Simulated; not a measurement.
# BeIn15O24: the cost of one run

All numbers below are computed with an electronic-structure code (DFT PBEsol, scalar-relativistic, plane waves, PAW).

4 further runs of the same task are left out: 4 set aside as unsound or not needed. Runs told in other sessions of the task aren't counted.

**1. The structure to begin with**

The cell holds 40 atoms (BeIn15O24): a = 8.000 Å, b = 8.000 Å, c = 8.000 Å, α = 87.11°, β = 87.11°, γ = 87.11°.

The coordinates of this cell stand in the input of its own run.

The host was relaxed before at PBEsol: a = 5.512 Å, b = 5.512 Å, c = 14.537 Å, α = 90.00°, β = 90.00°, γ = 120.00° (conventional cell), 12.752 Å³/atom.

Places, in fractions of the supercell: Be in place of In at (0.643, 0.643, 0.643). The start keeps the symmetry of the ideal site.

Earlier runs gave the host's free energy in this supercell, -101870.341 eV, the gap of its unit cell over the zone, 1.11 eV, and ε0 = 13.19.

**2. Charge 0, atoms relaxed**

File input.yaml:

```yaml
crystal:
  lattice:
    - [-5.5124373314, -3.1826071772, 4.8456979698]
    - [5.5124373314, -3.1826071772, 4.8456979698]
    - [0.0, 6.3652143544, 4.8456979698]
  atoms:
    - { symbol: Be, position: [0.642552806, 0.642552806, 0.642552806], spin: 0.143 }
    - { symbol: In, position: [0.142552806, 0.142552806, 0.642552806] }
    - { symbol: In, position: [0.142552806, 0.642552806, 0.142552806] }
    - { symbol: In, position: [0.642552806, 0.142552806, 0.142552806] }
    - { symbol: In, position: [0.857447194, 0.857447194, 0.857447194] }
    - { symbol: In, position: [0.357447194, 0.357447194, 0.857447194] }
    - { symbol: In, position: [0.357447194, 0.857447194, 0.357447194] }
    - { symbol: In, position: [0.857447194, 0.357447194, 0.357447194] }
    - { symbol: In, position: [0.357447194, 0.357447194, 0.357447194] }
    - { symbol: In, position: [0.857447194, 0.857447194, 0.357447194] }
    - { symbol: In, position: [0.857447194, 0.357447194, 0.857447194] }
    - { symbol: In, position: [0.357447194, 0.857447194, 0.857447194] }
    - { symbol: In, position: [0.142552806, 0.142552806, 0.142552806] }
    - { symbol: In, position: [0.642552806, 0.642552806, 0.142552806] }
    - { symbol: In, position: [0.642552806, 0.142552806, 0.642552806] }
    - { symbol: In, position: [0.142552806, 0.642552806, 0.642552806] }
    - { symbol: O, position: [0.6020722249, 0.25, 0.3979277751] }
    - { symbol: O, position: [0.1020722249, 0.75, 0.3979277751] }
    - { symbol: O, position: [0.1020722249, 0.25, 0.8979277751] }
    - { symbol: O, position: [0.6020722249, 0.75, 0.8979277751], spin: 0.143 }
    - { symbol: O, position: [0.25, 0.3979277751, 0.6020722249] }
    - { symbol: O, position: [0.75, 0.8979277751, 0.6020722249], spin: 0.143 }
    - { symbol: O, position: [0.75, 0.3979277751, 0.1020722249] }
    - { symbol: O, position: [0.25, 0.8979277751, 0.1020722249] }
    - { symbol: O, position: [0.3979277751, 0.6020722249, 0.25] }
    - { symbol: O, position: [0.8979277751, 0.1020722249, 0.25] }
    - { symbol: O, position: [0.8979277751, 0.6020722249, 0.75], spin: 0.143 }
    - { symbol: O, position: [0.3979277751, 0.1020722249, 0.75] }
    - { symbol: O, position: [0.3979277751, 0.75, 0.6020722249], spin: 0.143 }
    - { symbol: O, position: [0.8979277751, 0.25, 0.6020722249] }
    - { symbol: O, position: [0.8979277751, 0.75, 0.1020722249] }
    - { symbol: O, position: [0.3979277751, 0.25, 0.1020722249] }
    - { symbol: O, position: [0.6020722249, 0.3979277751, 0.75], spin: 0.143 }
    - { symbol: O, position: [0.1020722249, 0.8979277751, 0.75] }
    - { symbol: O, position: [0.1020722249, 0.3979277751, 0.25] }
    - { symbol: O, position: [0.6020722249, 0.8979277751, 0.25] }
    - { symbol: O, position: [0.75, 0.6020722249, 0.3979277751], spin: 0.143 }
    - { symbol: O, position: [0.25, 0.1020722249, 0.3979277751] }
    - { symbol: O, position: [0.25, 0.6020722249, 0.8979277751] }
    - { symbol: O, position: [0.75, 0.1020722249, 0.8979277751] }
  host:
    lattice:
      - [2.7562186657, 1.5913035886, 4.8456979698]
      - [-2.7562186657, 1.5913035886, 4.8456979698]
      - [0.0, -3.1826071772, 4.8456979698]
    atoms:
      - { symbol: In, position: [0.642552806, 0.642552806, 0.642552806] }
      - { symbol: In, position: [0.857447194, 0.857447194, 0.857447194] }
      - { symbol: In, position: [0.357447194, 0.357447194, 0.357447194] }
      - { symbol: In, position: [0.142552806, 0.142552806, 0.142552806] }
      - { symbol: O, position: [0.0458555502, 0.75, 0.4541444498] }
      - { symbol: O, position: [0.75, 0.4541444498, 0.0458555502] }
      - { symbol: O, position: [0.4541444498, 0.0458555502, 0.75] }
      - { symbol: O, position: [0.9541444498, 0.25, 0.5458555502] }
      - { symbol: O, position: [0.5458555502, 0.9541444498, 0.25] }
      - { symbol: O, position: [0.25, 0.5458555502, 0.9541444498] }
basis:
  ecutwfc: 420
  xc_grid: 2
kpoints:
  mp_grid: { grid: [2, 2, 2], shift: [0.5, 0.5, 0.5] }
hamiltonian:
  xc: pbesol
scf:
  occupations: { method: gaussian, width: 0.02 }
  lower_state_search: "off"
output:
  forces: true
  stress: false
  eigenvalues: true
  populations: true
  charged_corrections:
    defect_position: [0.64255281, 0.64255281, 0.64255281]
    epsilon: [[12.1909, 0.0, 0.0], [0.0, 12.1909, 0.0], [0.0, 0.0, 15.1836]]
  write_density: true
  write_potential: true
  elf: true
  volumetric_format: npy
magnetization:
  spin_polarized: true
relax:
  adjacent_minimum: "off"
  f_tol: 0.03
  max_steps: 40
```

Started as:

```sh
dft run input.yaml --threads 8 --pin off --max-ram 16384MiB --backend cpu --events-out ev --progress --plain --runs-dir out
```

Q: Estimate wall time and peak memory on 8 threads of Arm Neoverse V2, shared host.

About 3 min, with a peak of 2.3 GiB.
